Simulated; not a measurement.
# YTaSe4: from a guess to a relaxed structure, part 3 of 3

Aim: relax a trial structure of YTaSe4 and see where it ends.

DFT PBE, scalar-relativistic, plane waves, PAW. Earlier steps stand in the parts before.

## (4) Full relaxation

The end of the coarse run is made exact in the group found at a tolerance of 0.06 Å and reduced to its primitive cell.

input.yaml

```yaml
crystal:
  lattice:
    - [0.0, 4.0129934532, 4.0129934532]
    - [4.0129934532, 0.0, 4.0129934532]
    - [4.0129934532, 4.0129934532, 0.0]
  atoms:
    - { symbol: "Y", position: [0.0, 0.0, 0.0] }
    - { symbol: Ta, position: [0.25, 0.25, 0.25] }
    - { symbol: Se, position: [0.6236060924, 0.6236060924, 0.1291817228] }
    - { symbol: Se, position: [0.6236060924, 0.6236060924, 0.6236060924] }
    - { symbol: Se, position: [0.6236060924, 0.1291817228, 0.6236060924] }
    - { symbol: Se, position: [0.1291817228, 0.6236060924, 0.6236060924] }
basis:
  ecutwfc: 420
kpoints:
  mp_grid: { grid: [8, 8, 8] }
hamiltonian:
  xc: pbe
scf:
  occupations: { method: gaussian, width: 0.1 }
output:
  forces: true
  stress: true
  eigenvalues: true
relax:
  adjacent_minimum: "off"
  f_tol: 0.01
  max_steps: 80
  cell: { stress_tol: 0.05 }
```

Run with:

```bash
$ dft run input.yaml --threads 1 --pin off --max-ram 2048MiB --backend cpu --events-out ev --progress --plain --runs-dir out
```

Log:

```text
Warning: RAYON_NUM_THREADS=1 ignored (pool sized by the plan → 1); use --threads N
Engine: dft, x86_64-unknown-linux-gnu
Pseudopotentials: kind: paw
Pseudopotential: Y, paw, valence charge 11, recommended cutoff 420 eV (normal), Y.paw
Pseudopotential: Ta, paw, valence charge 13, recommended cutoff 420 eV (normal), Ta.paw
Pseudopotential: Se, paw, valence charge 16, recommended cutoff 420 eV (normal), Se.paw
Functional definition: PBE
  parameter kappa = 0.804
  parameter beta = 0.06672455060314922
  exchange = pbe_x(kappa = kappa, mu = beta*pi^2/3)
  correlation = pbe_c(beta = beta)
Crystal: 6 atoms, lattice volume = 129.251 Å³
Basis set: ecut = 420 eV, 2565 PW (Γ), exchange–correlation on 80×80×80 points (8 copies of the dense FFT grid, shifted against one another)
Bands: 53, of which v1, the nominal top of the filled ones, is band 44 counted from 1 (43 counted from 0)
Symmetry: 24 space group operations
Space group: F-43m (ITA 216), of the structure as read, at distance tolerance 5.1e-5 Å
k-points: 29 of 512 (time reversal used)
Non-local potential: Y, projectors of the file, l = 0: 3, l = 1: 2, l = 2: 2, l = 3: 1
Non-local potential: Ta, projectors of the file, l = 0: 3, l = 1: 2, l = 2: 2, l = 3: 1
Non-local potential: Se, projectors of the file, l = 0: 2, l = 1: 2, l = 2: 3, l = 3: 1
PAW form: soft (Blöchl's): semilocal exchange-correlation on the pseudo side does not see the compensation charge
PAW one-centre angular grid: Y, 590 points (default); XC on 64 Gauss nodes
PAW one-centre angular grid: Ta, 590 points (default); XC on 64 Gauss nodes
PAW one-centre angular grid: Se, 590 points (default); XC on 64 Gauss nodes
Initial density: superposition of atomic densities (neutral atoms: chi_scale 0, normalization atom), corrected by the library's trained network
Initial wavefunctions: pseudopotential atomic-orbital guess
Functional: x = pbe(κ = 0.804, μ = 0.2195149727645171), c = pbe(β = 0.06672455060314922)
SCF iter   1: F=—  HF=-35654.006476 eV  |F-HF|=—  |Δ(HF+E_count)|=         —  Δρ=3.34e-3  dr2=1.54e-2  ethr=1.77e-3  ⟨swp⟩=5.6  Hψ=5409  notcnv=0
preconditioner: auto → Kerker (q_TF=auto, 2.559 Å⁻¹)  [metal: Δε(μ)=0.017 eV  Ē_g=7.479 eV  σ=0.100 eV  W_gap=0.10  n_scr=26 (ndim 8)  ℏωp=18.5 eV  f_vac=0.000  D(μ)=6.74/eV (n_scr^D=58)]
SCF iter   2: F=—  HF=-35654.004874 eV  |F-HF|=—  |Δ(HF+E_count)|=   1.60e-3  Δρ=2.02e-3  dr2=6.15e-3  ethr=1.74e-5  ⟨swp⟩=1.0  Hψ=1771  notcnv=0
SCF iter   3: F=—  HF=-35654.004231 eV  |F-HF|=—  |Δ(HF+E_count)|=   6.42e-4  Δρ=3.69e-4  dr2=1.37e-4  ethr=6.98e-6  ⟨swp⟩=2.0  Hψ=1913  notcnv=0
SCF iter   4: F=—  HF=-35654.004250 eV  |F-HF|=—  |Δ(HF+E_count)|=   1.85e-5  Δρ=9.06e-5  dr2=1.04e-5  ethr=1.56e-7  ⟨swp⟩=1.2  Hψ=1466  notcnv=0
SCF iter   5: F=—  HF=-35654.004256 eV  |F-HF|=—  |Δ(HF+E_count)|=   5.81e-6  Δρ=2.06e-5  dr2=4.08e-7  ethr=1.18e-8  ⟨swp⟩=2.0  Hψ=2697  notcnv=0
SCF iter   6: F=—  HF=-35654.004256 eV  |F-HF|=—  |Δ(HF+E_count)|=   2.34e-9  Δρ=9.72e-6  dr2=1.83e-7  ethr=1.14e-10  ⟨swp⟩=7.1  Hψ=6348  notcnv=0
SCF iter   7: F=-35654.004255 eV  HF=-35654.004255 eV  |F-HF|=1.56e-8  |Δ(HF+E_count)|=   7.69e-8  Δρ=3.14e-6  dr2=1.97e-8  ethr=1.14e-10  ⟨swp⟩=4.0  Hψ=4912  notcnv=0
SCF 1 converged in 7 iterations: F = -35654.004255 eV  dr2 = 1.97e-8
relax step   1: F+E_penalty+E_count = -35654.00425542 eV  Δ(F+E_penalty+E_count) = +0.000e0 eV  max|allowed force component| = 4.499e-2 eV/Å  Δτ_max = 0.0000 Å  P = -0.483 GPa  Ω = 129.251 Å³  (7 SCF iters, dr2 threshold 1.00e-7 eV, accepted)
Crystal: 6 atoms, lattice volume = 127.816 Å³
Basis set: ecut = 420 eV, 2445 PW (Γ), exchange–correlation on 80×80×80 points (8 copies of the dense FFT grid, shifted against one another)
Initial density: handed on by an earlier stage of this run
Initial wavefunctions: those handed on with the density
iter 1 solved again at ethr=2.33e-5 eV; its pass at ethr=3.10e-3 eV (dr2=2.05e-2 eV) is discarded
SCF iter   1: F=—  HF=-35654.008186 eV  |F-HF|=—  |Δ(HF+E_count)|=         —  Δρ=2.07e-3  dr2=2.09e-2  ethr=2.33e-5  ⟨swp⟩=1.0  Hψ=5030  notcnv=0
preconditioner: auto → Kerker (q_TF=auto, 2.564 Å⁻¹)  [metal: Δε(μ)=0.006 eV  Ē_g=7.515 eV  σ=0.100 eV  W_gap=0.03  n_scr=26 (ndim 8)  ℏωp=18.6 eV  f_vac=0.000  D(μ)=6.64/eV (n_scr^D=58)]
SCF iter   2: F=—  HF=-35654.006291 eV  |F-HF|=—  |Δ(HF+E_count)|=   1.90e-3  Δρ=1.14e-3  dr2=6.77e-3  ethr=2.33e-5  ⟨swp⟩=1.0  Hψ=1537  notcnv=0
SCF iter   3: F=—  HF=-35654.005308 eV  |F-HF|=—  |Δ(HF+E_count)|=   9.82e-4  Δρ=1.78e-4  dr2=7.79e-5  ethr=7.69e-6  ⟨swp⟩=2.0  Hψ=1652  notcnv=0
SCF iter   4: F=—  HF=-35654.005303 eV  |F-HF|=—  |Δ(HF+E_count)|=   4.84e-6  Δρ=7.56e-5  dr2=9.22e-6  ethr=8.85e-8  ⟨swp⟩=2.3  Hψ=2650  notcnv=0
SCF iter   5: F=—  HF=-35654.005301 eV  |F-HF|=—  |Δ(HF+E_count)|=   2.03e-6  Δρ=1.90e-5  dr2=6.27e-7  ethr=1.05e-8  ⟨swp⟩=2.0  Hψ=2781  notcnv=0
SCF iter   6: F=-35654.005301 eV  HF=-35654.005301 eV  |F-HF|=2.12e-8  |Δ(HF+E_count)|=   1.23e-9  Δρ=5.23e-6  dr2=3.47e-8  ethr=6.62e-10  ⟨swp⟩=5.0  Hψ=5835  notcnv=0
SCF 2 converged in 6 iterations: F = -35654.005301 eV  dr2 = 3.47e-8
relax step   2: F+E_penalty+E_count = -35654.00530137 eV  Δ(F+E_penalty+E_count) = -1.046e-3 eV  max|allowed force component| = 4.555e-2 eV/Å  Δτ_max = 0.0089 Å  P = +0.293 GPa  Ω = 127.816 Å³  energy of the carried Pulay correction = +1.320e-4 eV  (6 SCF iters, dr2 threshold 5.82e-7 eV, accepted)
Crystal: 6 atoms, lattice volume = 128.363 Å³
iter 1 solved again at ethr=3.44e-6 eV; its pass at ethr=3.10e-3 eV (dr2=3.02e-3 eV) is discarded
SCF iter   1: F=—  HF=-35654.006861 eV  |F-HF|=—  |Δ(HF+E_count)|=         —  Δρ=8.06e-4  dr2=3.12e-3  ethr=3.44e-6  ⟨swp⟩=1.0  Hψ=4909  notcnv=0
preconditioner: auto → Kerker (q_TF=auto, 2.562 Å⁻¹)  [metal: Δε(μ)=0.020 eV  Ē_g=7.523 eV  σ=0.100 eV  W_gap=0.11  n_scr=26 (ndim 8)  ℏωp=18.5 eV  f_vac=0.000  D(μ)=6.69/eV (n_scr^D=58)]
SCF iter   2: F=—  HF=-35654.006571 eV  |F-HF|=—  |Δ(HF+E_count)|=   2.90e-4  Δρ=4.46e-4  dr2=1.02e-3  ethr=3.44e-6  ⟨swp⟩=1.0  Hψ=1537  notcnv=0
SCF iter   3: F=—  HF=-35654.006420 eV  |F-HF|=—  |Δ(HF+E_count)|=   1.51e-4  Δρ=7.15e-5  dr2=1.19e-5  ethr=1.15e-6  ⟨swp⟩=2.0  Hψ=1686  notcnv=0
SCF iter   4: F=—  HF=-35654.006421 eV  |F-HF|=—  |Δ(HF+E_count)|=   1.21e-6  Δρ=2.96e-5  dr2=1.43e-6  ethr=1.35e-8  ⟨swp⟩=2.2  Hψ=2618  notcnv=0
iter 5 did not close the SCF: its close was put off for the readings that it lacked (scf_convergence_deferred on its scf_iter line)
SCF iter   5: F=-35654.006421 eV  HF=-35654.006421 eV  |F-HF|=2.81e-8  |Δ(HF+E_count)|=   3.65e-7  Δρ=7.55e-6  dr2=9.33e-8  ethr=1.63e-9  ⟨swp⟩=2.0  Hψ=2780  notcnv=0
SCF iter   6: F=-35654.006421 eV  HF=-35654.006421 eV  |F-HF|=4.05e-9  |Δ(HF+E_count)|=   4.39e-9  Δρ=2.14e-6  dr2=6.01e-9  ethr=1.06e-10  ⟨swp⟩=1.9  Hψ=4909  notcnv=0
SCF 3 converged in 6 iterations: F = -35654.006421 eV  dr2 = 6.01e-9
relax step   3: F+E_penalty+E_count = -35654.00642086 eV  Δ(F+E_penalty+E_count) = -1.119e-3 eV  max|allowed force component| = 5.514e-4 eV/Å  Δτ_max = 0.0044 Å  P = -0.007 GPa  Ω = 128.363 Å³  energy of the carried Pulay correction = +8.145e-5 eV  (6 SCF iters, dr2 threshold 2.15e-7 eV, accepted)
Initial wavefunctions: pseudopotential atomic-orbital guess (no wavefunctions were taken with the density)
iter 1 solved again at ethr=1.52e-8 eV; its pass at ethr=3.10e-3 eV (dr2=1.34e-5 eV) is discarded
SCF iter   1: F=—  HF=-35654.006334 eV  |F-HF|=—  |Δ(HF+E_count)|=         —  Δρ=5.58e-6  dr2=1.06e-8  ethr=1.52e-8  ⟨swp⟩=3.1  Hψ=9835  notcnv=0
preconditioner: auto → Kerker (q_TF=auto, 2.562 Å⁻¹)  [metal: Δε(μ)=0.018 eV  Ē_g=7.515 eV  σ=0.100 eV  W_gap=0.10  n_scr=26 (ndim 8)  ℏωp=18.5 eV  f_vac=0.000  D(μ)=6.67/eV (n_scr^D=58)]
SCF iter   2: F=—  HF=-35654.006336 eV  |F-HF|=—  |Δ(HF+E_count)|=   1.79e-6  Δρ=3.15e-6  dr2=4.62e-9  ethr=1.20e-11  ⟨swp⟩=2.0  Hψ=2814  notcnv=0
SCF iter   3: F=—  HF=-35654.006336 eV  |F-HF|=—  |Δ(HF+E_count)|=   1.83e-9  Δρ=7.04e-7  dr2=5.02e-10  ethr=5.25e-12  ⟨swp⟩=2.0  Hψ=1873  notcnv=0
iter 4 did not close the SCF: its close was put off for the readings that it lacked (scf_convergence_deferred on its scf_iter line)
SCF iter   4: F=-35654.006336 eV  HF=-35654.006336 eV  |F-HF|=7.28e-12  |Δ(HF+E_count)|=  1.46e-11  Δρ=2.25e-7  dr2=5.79e-11  ethr=1.00e-12  ⟨swp⟩=3.0  Hψ=2799  notcnv=0
iter 5 did not close the SCF: its close was put off for the readings that it lacked (scf_convergence_deferred on its scf_iter line)
SCF iter   5: F=-35654.006336 eV  HF=-35654.006336 eV  |F-HF|=7.28e-12  |Δ(HF+E_count)|=    0.00e0  Δρ=3.87e-8  dr2=2.18e-12  ethr=1.00e-12  ⟨swp⟩=1.0  Hψ=1537  notcnv=0
iter 6 did not close the SCF: its close was put off for the readings that it lacked (scf_convergence_deferred on its scf_iter line)
SCF iter   6: F=-35654.006336 eV  HF=-35654.006336 eV  |F-HF|=7.28e-12  |Δ(HF+E_count)|=  7.28e-12  Δρ=5.89e-9  dr2=3.91e-14  ethr=1.00e-12  ⟨swp⟩=1.0  Hψ=1537  notcnv=0
iter 7 did not close the SCF: its close was put off for the readings that it lacked (scf_convergence_deferred on its scf_iter line)
SCF iter   7: F=-35654.006336 eV  HF=-35654.006336 eV  |F-HF|=1.46e-11  |Δ(HF+E_count)|=    0.00e0  Δρ=1.81e-9  dr2=4.48e-15  ethr=1.00e-12  ⟨swp⟩=1.0  Hψ=1537  notcnv=0
SCF iter   8: F=-35654.006336 eV  HF=-35654.006336 eV  |F-HF|=7.28e-12  |Δ(HF+E_count)|=  7.28e-12  Δρ=4.30e-10  dr2=3.39e-16  ethr=1.00e-12  ⟨swp⟩=1.0  Hψ=3190  notcnv=0
SCF 4 converged in 8 iterations: F = -35654.006336 eV  dr2 = 3.39e-16
relax step   4: F+E_penalty+E_count = -35654.00633623 eV  Δ(F+E_penalty+E_count) = +8.464e-5 eV  max|allowed force component| = 5.678e-4 eV/Å  Δτ_max = 0.0000 Å  P = -0.007 GPa  Ω = 128.363 Å³  stress off target by 6.84e-3 GPa  SCF on the basis re-selected at this cell (its energy is not comparable with the rows above)  (8 SCF iters)
basis re-selected at this cell: Δ(F+E_penalty+E_count) = +8.464e-5 eV, ΔP = +0.000 GPa vs the last step (what re-selecting the basis moved, of the pressure what is left beyond the Pulay correction that the steps carried, after the strain that the cell walked since its last selection, with what the two solves' SCF thresholds leave and, on support functions, any second-order correction that the steps lacked; it is no measure of the basis error at this ecutwfc). This SCF's stress stands 6.84e-3 GPa from its target on what of the cell is left free (relax.cell.stress_tol is 5.00e-2 GPa) and its largest allowed force component is 5.68e-4 eV/Å (relax.f_tol is 1.00e-2 eV/Å): within both
SCF converged after 8 iterations
Free energy (F): -35654.006336 eV
Harris-Foulkes:  -35654.006336 eV  (|F-HF|=7.28e-12)
Internal energy: -35653.972971 eV  (E = F + TS)
E sigma→0 (E₀):  -35653.989653 eV
Entropy (-TS):   -0.033365 eV (-5.561 meV/atom)
Fermi energy:    13.029060 eV
--- Per-component energies (eV) ---
  E_band       = -1577.828117
  E_kinetic    = 1137.989201
  E_local      = -10225.577219  (includes V_loc(G=0)·N_el)
  E_nonlocal   = -2312.646802
  E_hartree    = 4955.688805
  E_xc         = -806.453052
  E_vxc        = -793.177842  (∫ρ·V_xc dr)
  E_paw        = -18869.359841  (= ΣΔE_a)
  E_vpaw       = 704.209097  (= ΣTr[D̂ρ^β])
  E_aug_tail   = -0.002162  (compensation charges beyond the density's cutoff)
  E_ewald      = -9533.611900
  E_smearing   = -0.033365  (= −TS)
  E_closure    = -0.000000  (closes the sum)
  Σ components = -35654.006336   (vs F -35654.006336, Δ=0.00e0)
--- Forces (eV/Å), atoms counted from 1 ---
  atom   1  Y      0.00000000    -0.00000000    -0.00000000
  atom   2  Ta    -0.00000000     0.00000000     0.00000000
  atom   3  Se    -0.00056784    -0.00056784     0.00056784
  atom   4  Se     0.00056784     0.00056784     0.00056784
  atom   5  Se    -0.00056784     0.00056784    -0.00056784
  atom   6  Se     0.00056784    -0.00056784    -0.00056784
  max |Σ_I F_I| component: 5.93e-17 eV/Å
--- Stress (GPa, compression-positive) ---
       -0.006842       0.000000       0.000000
        0.000000      -0.006842       0.000000
        0.000000       0.000000      -0.006842
  P = ⅓ Tr σ = -0.0068 GPa (-0.068 kbar)
--- Band table (eV; the first three rows and the last of 29) ---
  k-point 0: bands = ["-55.9183", "-35.9362", "-35.9196", "-35.9196", "-35.9196", "-35.9087", "-35.9087", "-35.9014", "-35.9014", "-35.9014", "-35.8850", "-35.8850", "-35.8850", "-35.8372", "-35.8372", "-35.8372", "-35.8347", "-35.8347", "-35.8304", "-35.8304", "-35.8304", "-30.1007", "-22.3325", "-22.3325", "-22.3325", "-10.0870", "-10.0870", "-10.0870", "-3.5968", "0.2687", "0.2687", "0.2687", "4.5041", "6.7097", "6.7097", "6.7097", "7.6931", "7.6931", "10.6871", "12.8675", "12.8675", "12.8675", "13.7517", "13.7517", "13.7517", "14.5333", "14.5333", "14.8035", "14.8035", "14.8035", "15.7599", "15.7599", "15.7599"]
  k-point 1: bands = ["-55.9183", "-35.9356", "-35.9196", "-35.9192", "-35.9192", "-35.9083", "-35.9083", "-35.9019", "-35.9012", "-35.9012", "-35.8858", "-35.8858", "-35.8850", "-35.8372", "-35.8370", "-35.8370", "-35.8347", "-35.8347", "-35.8306", "-35.8306", "-35.8304", "-30.1007", "-22.3325", "-22.3325", "-22.3325", "-10.0891", "-10.0871", "-10.0871", "-3.5217", "0.0175", "0.2506", "0.2506", "4.7940", "6.7007", "6.8090", "6.8090", "7.7845", "7.7845", "11.0055", "12.5424", "12.5424", "12.7639", "13.5833", "13.5833", "13.7653", "14.1234", "14.3683", "14.3683", "14.9278", "14.9278", "15.3556", "15.6804", "15.6804"]
  k-point 2: bands = ["-55.9183", "-35.9340", "-35.9196", "-35.9185", "-35.9185", "-35.9072", "-35.9072", "-35.9034", "-35.9008", "-35.9008", "-35.8878", "-35.8878", "-35.8850", "-35.8372", "-35.8366", "-35.8366", "-35.8347", "-35.8347", "-35.8313", "-35.8313", "-35.8304", "-30.1007", "-22.3327", "-22.3326", "-22.3326", "-10.0942", "-10.0874", "-10.0874", "-3.3108", "-0.5407", "0.2081", "0.2081", "5.2982", "6.9605", "7.0374", "7.0374", "8.0917", "8.0917", "11.6015", "11.6602", "11.6602", "12.4192", "12.9662", "13.4282", "13.4282", "13.7985", "14.0799", "14.0799", "14.9672", "14.9794", "14.9794", "15.6653", "15.6653"]
  k-point 28: bands = ["-55.9183", "-35.9269", "-35.9250", "-35.9157", "-35.9155", "-35.9070", "-35.9063", "-35.9015", "-35.9010", "-35.8961", "-35.8943", "-35.8903", "-35.8902", "-35.8365", "-35.8364", "-35.8350", "-35.8347", "-35.8339", "-35.8333", "-35.8319", "-35.8319", "-30.1007", "-22.3330", "-22.3328", "-22.3324", "-10.0967", "-10.0936", "-10.0907", "-2.2686", "-2.0502", "0.0325", "0.0456", "7.1359", "7.2274", "7.2988", "7.5285", "9.2842", "9.4399", "9.7899", "9.8181", "11.7406", "11.9739", "12.7643", "12.7875", "12.8726", "12.9883", "13.2266", "13.5524", "13.7891", "14.5777", "15.0352", "16.3704", "16.3744"]
--- Relaxed structure (3 steps of the walk, 3 accepted, 1 SCFs on fresh bases) ---
  F+E_penalty+E_count = -35654.00633623 eV   max|allowed force component| = 5.678e-4 eV/Å   (the final SCF, on the basis selected at the relaxed cell)
  cell:  # Å, volume = 128.3634 Å³
    - [4.0762976263164714e-33, 4.003781386344126, 4.003781386344126]
    - [4.003781386344126, -5.2991869142114136e-33, 4.003781386344126]
    - [4.003781386344126, 4.003781386344126, -6.114446439474708e-33]
  atoms:
    - { symbol: Y, position: [-1.2608069754589633e-19, -9.005764110421034e-20, 7.204611288336957e-20] }
    - { symbol: Ta, position: [0.24999999999999997, 0.24999999999999997, 0.24999999999999997] }
    - { symbol: Se, position: [0.6239306343748001, 0.6239306343748001, 0.12820809687559975] }
    - { symbol: Se, position: [0.6239306343748001, 0.6239306343748001, 0.6239306343748001] }
    - { symbol: Se, position: [0.6239306343748001, 0.12820809687559975, 0.6239306343748001] }
    - { symbol: Se, position: [0.12820809687559975, 0.6239306343748001, 0.6239306343748001] }
```

Run time: 34 s. Hardware: 1 thread of Intel Xeon 6975P-C (Granite Rapids), shared host; peak memory 0.55 GiB.

The steps of the relaxation:

```
step  E - E(step 1) (eV/cell)  largest force component (eV/Å)  pressure (GPa)  volume (Å³)
   1                   0.0000                          0.0450           -0.48       129.25
   2                  -0.0010                          0.0455            0.29       127.82
   3                  -0.0022                          0.0006           -0.01       128.36
   4                  -0.0021                          0.0006           -0.01       128.36
```

Step 1 is the start. Step 4 repeats the geometry before it on a plane-wave basis chosen anew for that cell, so its energy need not be comparable with the rows above.

Lengths and angles in the start's conventional setting:

|  | before | after | change |
| --- | --- | --- | --- |
| a (Å) | 8.026 | 8.008 | -0.2 % |
| b (Å) | 8.026 | 8.008 | -0.2 % |
| c (Å) | 8.026 | 8.008 | -0.2 % |
| volume (Å³/atom) | 21.54 | 21.39 | -0.7 % |
| shortest distance (Å) | 2.806 | 2.807 | 0.0 % |
| space group (0.01 Å) | F-43m | F-43m | same |

The run keeps the 24 symmetry operations of the start, so it could not have lowered the symmetry.

## (5) Changed: ecutwfc 25.7 Ry

input.yaml: that of step 4 with these lines changed.

```diff
@@ -13,3 +13,3 @@
 basis:
-  ecutwfc: 420
+  ecutwfc: "25.7 Ry"
 kpoints:
@@ -22,4 +22,4 @@
   forces: true
+  eigenvalues: true
   stress: true
-  eigenvalues: true
 relax:
```

Run with:

```bash
$ dft run input.yaml --threads 1 --pin off --max-ram 2048MiB --backend cpu --events-out ev --progress --plain --runs-dir out
```

Log, cut to the lines that bear on the results:

```text
Warning: basis.ecutwfc = 349.6663132609458 eV is below the records' recommended 420 eV, and the density's cutoff is lower with it unless basis.ecutrho_ratio is high enough to keep the records' density cutoff: compare with a run at a higher cutoff
Warning: RAYON_NUM_THREADS=1 ignored (pool sized by the plan → 1); use --threads N
[...]
[... 3 set-up lines as earlier in the session ...]
[...]
    - [4.004099534550933, -7.69401176967234e-33, 4.004099534550933]
    - [4.004099534550933, 4.004099534550933, -9.375484540527885e-33]
  atoms:
    - { symbol: Y, position: [1.5309798987715842e-19, 2.701729233126403e-20, -6.304034877294706e-20] }
    - { symbol: Ta, position: [0.25, 0.25, 0.25] }
    - { symbol: Se, position: [0.6239317456729494, 0.6239317456729494, 0.12820476298115224] }
    - { symbol: Se, position: [0.6239317456729494, 0.6239317456729494, 0.6239317456729494] }
    - { symbol: Se, position: [0.6239317456729494, 0.12820476298115224, 0.6239317456729494] }
    - { symbol: Se, position: [0.12820476298115224, 0.6239317456729494, 0.6239317456729494] }
```

Wall time 27 s (1 thread of Intel Xeon 6975P-C (Granite Rapids), shared host); peak memory 0.5 GiB.

| run | ending | energy change | pressure (GPa) | gap (eV) | force (eV/Å) | cycles | time |
| --- | --- | --- | --- | --- | --- | --- | --- |
| step 4 | converged | 0 | 0.0 | 0.00 | 0.00 | - | 34 s |
| variant | converged | +1.1 meV/atom | 0.0 | 0.00 | 0.00 | - | 27 s |

Changing the cutoff moves the energy by +1.1 meV/atom. The lower cutoff gives the higher energy: the smaller basis describes the state less well. The log warns that the cutoff is under what these potentials recommend, so the shift is basis error.

## (6) What came out

What follows sums up all 3 parts. Changes of volume or cell count from the first structure of part 1.

| quantity | value |
| --- | --- |
| symmetry at the end (tolerance 0.05 Å) | space group F-43m (No. 216) |
| conventional cell | a = 8.008 Å, b = 8.008 Å, c = 8.008 Å, α = 90.00°, β = 90.00°, γ = 90.00° |
| volume | 21.39 Å³/atom |
| energy over the elements | +0.54 eV/atom |
| gap on the mesh | none (metal) |

**Reading.** The space group F-43m (No. 216) is kept, and the volume per atom shrinks by 17.5 % from the first guess. The formation energy is positive, so the separate elements lie lower. No finished test with a distortion of lower symmetry is shown, so the end may be a saddle point. The runs treat Ta without spin-orbit coupling.
